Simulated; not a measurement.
# Cs: energies, forces and stress near the listed structure

Aim: see how energy, forces, stress and gap of Cs answer to further strains and shifts, swapped elements, distortions that keep the symmetry. Nothing is relaxed unless a step says so.

Program: an electronic-structure code. Level of theory: DFT PBE, scalar-relativistic, plane waves, PAW. These are calculated values, not measurements.

1 further run of the same task is left out (it didn't finish).

### Step 1. The system as given

The structure is tetragonal, space group I4/mmm (No. 139). Conventional cell: a = 5.500 Å, b = 5.500 Å, c = 8.194 Å, α = 90.00°, β = 90.00°, γ = 90.00°.

As a file:

```cif
data_structure
_symmetry_space_group_name_H-M 'P 1'
_symmetry_Int_Tables_number 1
_cell_length_a 5.6492
_cell_length_b 5.6492
_cell_length_c 5.6492
_cell_angle_alpha 121.738
_cell_angle_beta 121.738
_cell_angle_gamma 87.016
_cell_volume 123.95
loop_
_atom_site_label
_atom_site_type_symbol
_atom_site_fract_x
_atom_site_fract_y
_atom_site_fract_z
_atom_site_occupancy
Cs1 Cs 0.00000 0.00000 0.00000 1
```

The structure comes from the Materials Project (structure only).

### Step 2. A distortion of lower symmetry

What differs from the listed cell: strain xx, yy, zz, yz, xz, xy = +0.4, +2.1, -4.8, +0.0, +0.0, +0.5 %.

input.yaml

```yaml
crystal:
  lattice:
    - [-2.7456478385, 2.7945441802, 3.9021694322]
    - [2.7456478385, -2.7945441802, 3.9021694322]
    - [2.7737536097, 2.8226499514, -3.9021694322]
  atoms:
    - { symbol: Cs, position: [0.0, 0.0, 0.0] }
basis:
  ecutwfc: 420
kpoints:
  mp_grid: { grid: [10, 10, 10] }
hamiltonian:
  xc: pbe
scf:
  occupations: { method: gaussian, width: 0.1 }
output:
  forces: true
  stress: true
  eigenvalues: true
  populations: true
```

On the command line:

```
> dft run input.yaml --threads 1 --pin off --max-ram 1331MiB --backend cpu --events-out ev --progress --plain --runs-dir out
```

The log of the run, shortened:

```text
Warning: RAYON_NUM_THREADS=1 ignored (pool sized by the plan → 1); use --threads N
[...]
Pseudopotentials: kind: paw
Pseudopotential: Cs, paw, valence charge 9, recommended cutoff 420 eV (normal), Cs.paw
Functional definition: PBE
[...]
Crystal: 1 atoms, lattice volume = 120.978 Å³
Basis set: ecut = 420 eV, 2365 PW (Γ), exchange–correlation on 80×80×80 points (8 copies of the dense FFT grid, shifted against one another)
Bands: 9, of which v1, the nominal top of the filled ones, is band 5 counted from 1 (4 counted from 0)
Symmetry: 4 space group operations
Space group: C2/m (ITA 12), of the structure as read, at distance tolerance 4.9e-5 Å
k-points: 282 of 1000
[...]
SCF iter   1: F=—  HF=-5670.765861 eV  |F-HF|=—  |Δ(HF+E_count)|=         —  Δρ=2.83e-4  dr2=1.33e-4  ethr=1.77e-3  ⟨swp⟩=6.0  Hψ=20894  notcnv=0
[...]
SCF iter   6: F=-5670.766192 eV  HF=-5670.766192 eV  |F-HF|=4.01e-9  |Δ(HF+E_count)|=   4.71e-8  Δρ=1.20e-6  dr2=5.62e-9  ethr=4.65e-10  ⟨swp⟩=3.5  Hψ=10060  notcnv=0
[...]
SCF converged after 6 iterations
Free energy (F): -5670.766192 eV
[...]
E sigma→0 (E₀):  -5670.762534 eV
Entropy (-TS):   -0.007316 eV (-7.316 meV/atom)
Fermi energy:    2.002413 eV
[...]
--- Forces (eV/Å), atoms counted from 1 ---
  atom   1  Cs     0.00000000     0.00000000     0.00000000
[...]
--- Stress (GPa, compression-positive) ---
       -0.033263      -0.001976       0.000000
       -0.001976      -0.072128       0.000000
        0.000000       0.000000      -0.049732
  P = ⅓ Tr σ = -0.0517 GPa (-0.517 kbar)
--- Band table (eV; the first three rows and the last of 282) ---
  k-point 0: bands = ["-21.8603", "-8.6151", "-8.6137", "-8.6125", "0.3903", "4.3760", "4.4527", "4.4788", "5.4359"]
[...]
--- Löwdin populations: 1 site ---
  site symbol       q [e]
     0     Cs      8.9685
  spilling = 0.003505 (of n_electrons = 9.000000)
```

Run time: 44 s. Hardware: 1 thread of an x86-64 CPU, shared host; peak memory 0.61 GiB.

By site:

| atom | Löwdin electrons |
| --- | --- |
| Cs1 | 8.97 |

### Step 3. A change within the space group

What differs from the listed cell: strain xx, yy, zz, yz, xz, xy = -4.5, -4.5, +1.5, +0.0, +0.0, +0.0 %.

input.yaml

```yaml
crystal:
  lattice:
    - [-2.6267895771, 2.6267895771, 4.1593940953]
    - [2.6267895771, -2.6267895771, 4.1593940953]
    - [2.6267895771, 2.6267895771, -4.1593940953]
  atoms:
    - { symbol: Cs, position: [0.0, 0.0, 0.0] }
basis:
  ecutwfc: 420
kpoints:
  mp_grid: { grid: [12, 12, 12] }
hamiltonian:
  xc: pbe
scf:
  occupations: { method: gaussian, width: 0.1 }
output:
  forces: true
  stress: true
  eigenvalues: true
```

On the command line:

```
> dft run input.yaml --threads 1 --pin off --max-ram 1331MiB --backend cpu --events-out ev --progress --plain --runs-dir out
```

The log of the run, shortened:

```text
Warning: RAYON_NUM_THREADS=1 ignored (pool sized by the plan → 1); use --threads N
[...]
[... 3 set-up lines as earlier in the session ...]
[...]
Crystal: 1 atoms, lattice volume = 114.800 Å³
Basis set: ecut = 420 eV, 2253 PW (Γ), exchange–correlation on 80×80×80 points (8 copies of the dense FFT grid, shifted against one another)
Bands: 9, of which v1, the nominal top of the filled ones, is band 5 counted from 1 (4 counted from 0)
Symmetry: 16 space group operations
Space group: I4/mmm (ITA 139), of the structure as read, at distance tolerance 4.9e-5 Å
k-points: 163 of 1728
[...]
SCF iter   1: F=—  HF=-5670.764841 eV  |F-HF|=—  |Δ(HF+E_count)|=         —  Δρ=2.88e-4  dr2=1.47e-4  ethr=1.77e-3  ⟨swp⟩=6.0  Hψ=12183  notcnv=0
[...]
SCF iter   6: F=-5670.765212 eV  HF=-5670.765212 eV  |F-HF|=6.80e-9  |Δ(HF+E_count)|=   9.41e-8  Δρ=1.53e-6  dr2=7.76e-9  ethr=6.51e-10  ⟨swp⟩=3.5  Hψ=5712  notcnv=0
[...]
SCF converged after 6 iterations
Free energy (F): -5670.765212 eV
[...]
E sigma→0 (E₀):  -5670.761966 eV
Entropy (-TS):   -0.006492 eV (-6.492 meV/atom)
Fermi energy:    2.234476 eV
[...]
--- Forces (eV/Å), atoms counted from 1 ---
  atom   1  Cs     0.00000000     0.00000000     0.00000000
[...]
--- Stress (GPa, compression-positive) ---
        0.078258       0.000000       0.000000
        0.000000       0.078258       0.000000
        0.000000       0.000000      -0.018662
  P = ⅓ Tr σ = 0.0460 GPa (0.460 kbar)
--- Band table (eV; the first three rows and the last of 163) ---
  k-point 0: bands = ["-21.6159", "-8.3654", "-8.3592", "-8.3592", "0.5566", "4.4574", "4.8437", "4.8437", "5.3296"]
[...]
```

Wall time 19 s (1 thread of an x86-64 CPU, shared host); peak memory 0.51 GiB.

### Step 4. Substitution of an element, cell strained: Cs → Rb, first probe

Against the listed cell: Rb takes all sites of Cs, and lengths are scaled by 0.941 as a first guess of the size; strain xx, yy, zz, yz, xz, xy = +0.9, +0.9, +2.4, +0.0, +0.0, +0.0 %.

input.yaml

```yaml
crystal:
  lattice:
    - [-2.611712852, 2.611712852, 3.9489290041]
    - [2.611712852, -2.611712852, 3.9489290041]
    - [2.611712852, 2.611712852, -3.9489290041]
  atoms:
    - { symbol: Rb, position: [0.0, 0.0, 0.0] }
basis:
  ecutwfc: 420
kpoints:
  mp_grid: { grid: [6, 6, 6] }
hamiltonian:
  xc: pbe
scf:
  occupations: { method: gaussian, width: 0.1 }
output:
  forces: true
  stress: true
  eigenvalues: true
```

On the command line:

```
> dft run input.yaml --threads 1 --pin off --max-ram 1331MiB --backend cpu --events-out ev --progress --plain --runs-dir out
```

The log of the run, shortened:

```text
[...]
SCF converged after 6 iterations
Free energy (F): -3267.325131 eV
[...]
E sigma→0 (E₀):  -3267.322623 eV
Entropy (-TS):   -0.005016 eV (-5.016 meV/atom)
Fermi energy:    1.255685 eV
[...]
--- Forces (eV/Å), atoms counted from 1 ---
  atom   1  Rb     0.00000000     0.00000000     0.00000000
[...]
--- Stress (GPa, compression-positive) ---
       -0.297038      -0.000000      -0.000000
       -0.000000      -0.297038       0.000000
       -0.000000       0.000000      -0.378490
  P = ⅓ Tr σ = -0.3242 GPa (-3.242 kbar)
--- Band table (eV; the first three rows and the last of 30) ---
  k-point 0: bands = ["-27.7045", "-11.7586", "-11.7585", "-11.7585", "-0.4597", "4.6068", "4.8156", "4.8156", "5.6545"]
[...]
```

Wall time 4 s (1 thread of an x86-64 CPU, shared host); peak memory 0.35 GiB.

### Step 5. Substitution of an element, cell strained: Cs → Rb

input.yaml, as its differences from that of step 4:

```diff
@@ -10,3 +10,3 @@
 kpoints:
-  mp_grid: { grid: [6, 6, 6] }
+  mp_grid: { grid: [12, 12, 12] }
 hamiltonian:
@@ -19 +19,2 @@
   eigenvalues: true
+  populations: true
```

On the command line:

```
> dft run input.yaml --threads 1 --pin off --max-ram 1331MiB --backend cpu --events-out ev --progress --plain --runs-dir out
```

The log of the run, shortened:

```text
Warning: RAYON_NUM_THREADS=1 ignored (pool sized by the plan → 1); use --threads N
[...]
[... 1 set-up line as earlier in the session ...]
Pseudopotential: Rb, paw, valence charge 9, recommended cutoff 420 eV (normal), Rb.paw
[... 1 set-up line as earlier in the session ...]
[...]
Crystal: 1 atoms, lattice volume = 107.743 Å³
Basis set: ecut = 420 eV, 2109 PW (Γ), exchange–correlation on 80×80×80 points (8 copies of the dense FFT grid, shifted against one another)
Bands: 9, of which v1, the nominal top of the filled ones, is band 5 counted from 1 (4 counted from 0)
[... 1 set-up line as earlier in the session ...]
Space group: I4/mmm (ITA 139), of the structure as read, at distance tolerance 4.8e-5 Å
k-points: 163 of 1728
[...]
SCF iter   1: F=—  HF=-3267.331741 eV  |F-HF|=—  |Δ(HF+E_count)|=         —  Δρ=1.55e-4  dr2=3.17e-5  ethr=1.77e-3  ⟨swp⟩=7.7  Hψ=12561  notcnv=0
[...]
SCF iter   6: F=-3267.332677 eV  HF=-3267.332677 eV  |F-HF|=1.35e-9  |Δ(HF+E_count)|=   3.21e-8  Δρ=2.38e-6  dr2=9.08e-9  ethr=7.53e-10  ⟨swp⟩=4.3  Hψ=6890  notcnv=0
[...]
SCF converged after 6 iterations
Free energy (F): -3267.332677 eV
[...]
E sigma→0 (E₀):  -3267.330310 eV
Entropy (-TS):   -0.004734 eV (-4.734 meV/atom)
Fermi energy:    1.290202 eV
[...]
--- Forces (eV/Å), atoms counted from 1 ---
  atom   1  Rb     0.00000000     0.00000000     0.00000000
[...]
--- Stress (GPa, compression-positive) ---
       -0.315535      -0.000000      -0.000000
       -0.000000      -0.315535       0.000000
       -0.000000       0.000000      -0.371583
  P = ⅓ Tr σ = -0.3342 GPa (-3.342 kbar)
--- Band table (eV; the first three rows and the last of 163) ---
  k-point 0: bands = ["-27.7033", "-11.7575", "-11.7572", "-11.7572", "-0.4591", "4.6068", "4.8162", "4.8162", "5.6549"]
[...]
--- Löwdin populations: 1 site ---
  site symbol       q [e]
     0     Rb      8.9656
  spilling = 0.003826 (of n_electrons = 9.000000)
```

Wall time 20 s (1 thread of an x86-64 CPU, shared host); peak memory 0.48 GiB.

Per atom:

| atom | Löwdin electrons |
| --- | --- |
| Rb1 | 8.97 |

### Step 6. A change within the space group

Against the listed cell: strain xx, yy, zz, yz, xz, xy = +4.1, +4.1, +2.6, +0.0, +0.0, +0.0 %.

input.yaml

```yaml
crystal:
  lattice:
    - [-2.8631310622, 2.8631310622, 4.2042178898]
    - [2.8631310622, -2.8631310622, 4.2042178898]
    - [2.8631310622, 2.8631310622, -4.2042178898]
  atoms:
    - { symbol: Cs, position: [0.0, 0.0, 0.0] }
basis:
  ecutwfc: 420
kpoints:
  mp_grid: { grid: [12, 12, 12] }
hamiltonian:
  xc: pbe
scf:
  occupations: { method: gaussian, width: 0.1 }
output:
  forces: true
  stress: true
  eigenvalues: true
```

On the command line:

```
> dft run input.yaml --threads 1 --pin off --max-ram 1331MiB --backend cpu --events-out ev --progress --plain --runs-dir out
```

The log of the run, shortened:

```text
Warning: RAYON_NUM_THREADS=1 ignored (pool sized by the plan → 1); use --threads N
[...]
[... 3 set-up lines as earlier in the session ...]
[...]
Crystal: 1 atoms, lattice volume = 137.857 Å³
Basis set: ecut = 420 eV, 2711 PW (Γ), exchange–correlation on 80×80×80 points (8 copies of the dense FFT grid, shifted against one another)
Bands: 9, of which v1, the nominal top of the filled ones, is band 5 counted from 1 (4 counted from 0)
[... 1 set-up line as earlier in the session ...]
Space group: I4/mmm (ITA 139), of the structure as read, at distance tolerance 5.2e-5 Å
k-points: 163 of 1728
[...]
SCF iter   1: F=—  HF=-5670.750131 eV  |F-HF|=—  |Δ(HF+E_count)|=         —  Δρ=3.67e-4  dr2=3.30e-4  ethr=1.77e-3  ⟨swp⟩=6.1  Hψ=12126  notcnv=0
[...]
SCF iter   6: F=-5670.750610 eV  HF=-5670.750610 eV  |F-HF|=1.72e-8  |Δ(HF+E_count)|=   1.92e-7  Δρ=2.05e-6  dr2=1.67e-8  ethr=1.11e-9  ⟨swp⟩=6.3  Hψ=7547  notcnv=0
[...]
SCF converged after 6 iterations
Free energy (F): -5670.750610 eV
[...]
E sigma→0 (E₀):  -5670.747352 eV
Entropy (-TS):   -0.006516 eV (-6.516 meV/atom)
Fermi energy:    1.513579 eV
[...]
--- Forces (eV/Å), atoms counted from 1 ---
  atom   1  Cs     0.00000000    -0.00000000     0.00000000
[...]
--- Stress (GPa, compression-positive) ---
       -0.229607       0.000000       0.000000
        0.000000      -0.229607      -0.000000
        0.000000      -0.000000      -0.248400
  P = ⅓ Tr σ = -0.2359 GPa (-2.359 kbar)
--- Band table (eV; the first three rows and the last of 163) ---
  k-point 0: bands = ["-22.4420", "-9.2075", "-9.2070", "-9.2070", "0.0251", "3.7935", "3.9006", "3.9006", "4.6739"]
[...]
```

It took 21 s on 1 thread of an x86-64 CPU, shared host; peak memory 0.54 GiB.

### Step 7. Changed: ecutwfc 600 eV

input.yaml, as its differences from that of step 6:

```diff
@@ -8,3 +8,3 @@
 basis:
-  ecutwfc: 420
+  ecutwfc: "600 eV"
 kpoints:
@@ -17,3 +17,3 @@
   forces: true
+  eigenvalues: true
   stress: true
-  eigenvalues: true
```

On the command line:

```
> dft run input.yaml --threads 1 --pin off --max-ram 1331MiB --backend cpu --events-out ev --progress --plain --runs-dir out
```

The log of the run, shortened:

```text
Warning: RAYON_NUM_THREADS=1 ignored (pool sized by the plan → 1); use --threads N
[...]
[... 3 set-up lines as earlier in the session ...]
[...]
Crystal: 1 atoms, lattice volume = 137.857 Å³
Basis set: ecut = 600 eV, 4629 PW (Γ), exchange–correlation on 96×96×96 points (8 copies of the dense FFT grid, shifted against one another)
Bands: 9, of which v1, the nominal top of the filled ones, is band 5 counted from 1 (4 counted from 0)
[... 2 set-up lines as earlier in the session ...]
k-points: 163 of 1728
[...]
SCF iter   1: F=—  HF=-5670.750290 eV  |F-HF|=—  |Δ(HF+E_count)|=         —  Δρ=3.79e-4  dr2=3.28e-4  ethr=1.77e-3  ⟨swp⟩=6.1  Hψ=12195  notcnv=0
[...]
SCF iter   6: F=-5670.750775 eV  HF=-5670.750775 eV  |F-HF|=1.58e-8  |Δ(HF+E_count)|=   1.89e-7  Δρ=1.95e-6  dr2=1.59e-8  ethr=1.11e-9  ⟨swp⟩=6.4  Hψ=7536  notcnv=0
[...]
SCF converged after 6 iterations
Free energy (F): -5670.750775 eV
[...]
E sigma→0 (E₀):  -5670.747517 eV
Entropy (-TS):   -0.006516 eV (-6.516 meV/atom)
Fermi energy:    1.513642 eV
[...]
--- Forces (eV/Å), atoms counted from 1 ---
  atom   1  Cs     0.00000000     0.00000000     0.00000000
[...]
--- Stress (GPa, compression-positive) ---
       -0.229526       0.000000       0.000000
        0.000000      -0.229526       0.000000
        0.000000       0.000000      -0.248315
  P = ⅓ Tr σ = -0.2358 GPa (-2.358 kbar)
--- Band table (eV; the first three rows and the last of 163) ---
  k-point 0: bands = ["-22.4421", "-9.2075", "-9.2070", "-9.2070", "0.0252", "3.7936", "3.9006", "3.9006", "4.6740"]
[...]
```

Wall time 33 s (1 thread of an x86-64 CPU, shared host); peak memory 0.69 GiB.

| run | ending | energy change | pressure (GPa) | gap (eV) | force (eV/Å) | cycles | time |
| --- | --- | --- | --- | --- | --- | --- | --- |
| step 6 | converged | 0 | -0.2 | 0.00 | 0.00 | 6 | 21 s |
| variant | converged | -0.2 meV/atom | -0.2 | 0.00 | 0.00 | 6 | 33 s |

Changing the cutoff hardly moves the energy: -0.2 meV/atom. Cost: 33 s against 21 s.

### Step 8. A distortion that keeps the symmetry

Against the listed cell: strain xx, yy, zz, yz, xz, xy = +5.5, +5.5, -3.5, +0.0, +0.0, +0.0 %.

input.yaml

```yaml
crystal:
  lattice:
    - [-2.9020996314, 2.9020996314, 3.9549828426]
    - [2.9020996314, -2.9020996314, 3.9549828426]
    - [2.9020996314, 2.9020996314, -3.9549828426]
  atoms:
    - { symbol: Cs, position: [0.0, 0.0, 0.0] }
basis:
  ecutwfc: 420
kpoints:
  mp_grid: { grid: [12, 12, 12] }
hamiltonian:
  xc: pbe
scf:
  occupations: { method: gaussian, width: 0.1 }
output:
  forces: true
  stress: true
  eigenvalues: true
  populations: true
```

On the command line:

```
> dft run input.yaml --threads 1 --pin off --max-ram 1331MiB --backend cpu --events-out ev --progress --plain --runs-dir out
```

The log of the run, shortened:

```text
Warning: RAYON_NUM_THREADS=1 ignored (pool sized by the plan → 1); use --threads N
[...]
[... 3 set-up lines as earlier in the session ...]
[...]
Crystal: 1 atoms, lattice volume = 133.238 Å³
Basis set: ecut = 420 eV, 2645 PW (Γ), exchange–correlation on 80×80×80 points (8 copies of the dense FFT grid, shifted against one another)
Bands: 9, of which v1, the nominal top of the filled ones, is band 5 counted from 1 (4 counted from 0)
[... 1 set-up line as earlier in the session ...]
Space group: I4/mmm (ITA 139), of the structure as read, at distance tolerance 5.1e-5 Å
k-points: 163 of 1728
[...]
SCF iter   1: F=—  HF=-5670.756505 eV  |F-HF|=—  |Δ(HF+E_count)|=         —  Δρ=3.38e-4  dr2=2.59e-4  ethr=1.77e-3  ⟨swp⟩=6.0  Hψ=12106  notcnv=0
[...]
SCF iter   6: F=-5670.756931 eV  HF=-5670.756931 eV  |F-HF|=1.44e-8  |Δ(HF+E_count)|=   1.47e-7  Δρ=1.88e-6  dr2=1.45e-8  ethr=9.51e-10  ⟨swp⟩=3.6  Hψ=6122  notcnv=0
[...]
SCF converged after 6 iterations
Free energy (F): -5670.756931 eV
[...]
E sigma→0 (E₀):  -5670.753687 eV
Entropy (-TS):   -0.006488 eV (-6.488 meV/atom)
Fermi energy:    1.636182 eV
[...]
--- Forces (eV/Å), atoms counted from 1 ---
  atom   1  Cs    -0.00000000     0.00000000     0.00000000
[...]
--- Stress (GPa, compression-positive) ---
       -0.201549       0.000000      -0.000000
        0.000000      -0.201549      -0.000000
       -0.000000      -0.000000      -0.189761
  P = ⅓ Tr σ = -0.1976 GPa (-1.976 kbar)
--- Band table (eV; the first three rows and the last of 163) ---
  k-point 0: bands = ["-22.2955", "-9.0584", "-9.0584", "-9.0581", "0.1143", "3.9743", "3.9743", "4.0779", "4.8550"]
[...]
--- Löwdin populations: 1 site ---
  site symbol       q [e]
     0     Cs      8.9645
  spilling = 0.003944 (of n_electrons = 9.000000)
```

Wall time 26 s (1 thread of an x86-64 CPU, shared host); peak memory 0.52 GiB.

Site by site:

| atom | Löwdin electrons |
| --- | --- |
| Cs1 | 8.96 |

### Step 9. Variant: chi_scale 0.3

input.yaml, as its differences from that of step 8:

```diff
@@ -15,6 +15,6 @@
   occupations: { method: gaussian, width: 0.1 }
+  initial_density: { chi_scale: 0.3 }
 output:
   forces: true
+  eigenvalues: true
   stress: true
-  eigenvalues: true
-  populations: true
```

On the command line:

```
> dft run input.yaml --threads 1 --pin off --max-ram 1331MiB --backend cpu --events-out ev --progress --plain --runs-dir out
```

The log of the run, shortened:

```text
Warning: RAYON_NUM_THREADS=1 ignored (pool sized by the plan → 1); use --threads N
[...]
[... 3 set-up lines as earlier in the session ...]
[...]
Crystal: 1 atoms, lattice volume = 133.238 Å³
Basis set: ecut = 420 eV, 2645 PW (Γ), exchange–correlation on 80×80×80 points (8 copies of the dense FFT grid, shifted against one another)
Bands: 9, of which v1, the nominal top of the filled ones, is band 5 counted from 1 (4 counted from 0)
[... 2 set-up lines as earlier in the session ...]
k-points: 163 of 1728
[...]
SCF iter   1: F=—  HF=-5670.760330 eV  |F-HF|=—  |Δ(HF+E_count)|=         —  Δρ=1.95e-3  dr2=1.92e-2  ethr=3.10e-3  ⟨swp⟩=6.0  Hψ=11930  notcnv=0
[...]
SCF iter   7: F=-5670.756931 eV  HF=-5670.756931 eV  |F-HF|=4.27e-8  |Δ(HF+E_count)|=   6.60e-7  Δρ=3.14e-6  dr2=2.38e-8  ethr=1.11e-9  ⟨swp⟩=7.1  Hψ=8109  notcnv=0
[...]
SCF converged after 7 iterations
Free energy (F): -5670.756931 eV
[...]
E sigma→0 (E₀):  -5670.753688 eV
Entropy (-TS):   -0.006488 eV (-6.488 meV/atom)
Fermi energy:    1.636197 eV
[...]
--- Forces (eV/Å), atoms counted from 1 ---
  atom   1  Cs     0.00000000     0.00000000     0.00000000
[...]
--- Stress (GPa, compression-positive) ---
       -0.201534      -0.000000       0.000000
       -0.000000      -0.201534       0.000000
        0.000000       0.000000      -0.189764
  P = ⅓ Tr σ = -0.1976 GPa (-1.976 kbar)
--- Band table (eV; the first three rows and the last of 163) ---
  k-point 0: bands = ["-22.2954", "-9.0583", "-9.0583", "-9.0580", "0.1144", "3.9744", "3.9744", "4.0780", "4.8551"]
[...]
```

Wall time 21 s (1 thread of an x86-64 CPU, shared host); peak memory 0.51 GiB.

| run | ending | energy change | pressure (GPa) | gap (eV) | force (eV/Å) | cycles | time |
| --- | --- | --- | --- | --- | --- | --- | --- |
| step 8 | converged | 0 | -0.2 | 0.00 | 0.00 | 6 | 26 s |
| variant | converged | 0.0 meV/atom | -0.2 | 0.00 | 0.00 | 7 | 21 s |

Same state: the changed start leaves the energy within 0.5 meV/atom. Cost: 7 SCF cycles against 6.

### Step 10. Summary of results

| step | case | energy (meV/atom) | pressure (GPa) | largest force (eV/Å) | gap on the mesh (eV) |
| --- | --- | --- | --- | --- | --- |
| 2 | a distortion of lower symmetry | +0.0 | -0.1 | 0.00 | 0.00 |
| 3 | a change within the space group | +0.6* | 0.0 | 0.00 | 0.00 |
| 5 | substitution of an element, cell strained: Cs → Rb | n/a | -0.3 | 0.00 | 0.00 |
| 6 | a change within the space group | +15.2* | -0.2 | 0.00 | 0.00 |
| 8 | a distortion that keeps the symmetry | +8.8* | -0.2 | 0.00 | 0.00 |

Energies are counted from step 2, with the smearing taken to zero; a star marks another k mesh, which can shift energies by itself, so starred rows don't rank against the others. Other atoms or functionals have another zero of energy (n/a). A gap of 0.00 means none on the mesh at this level.

In words: The distorted cells of the listed formula and level show no gap on the mesh.
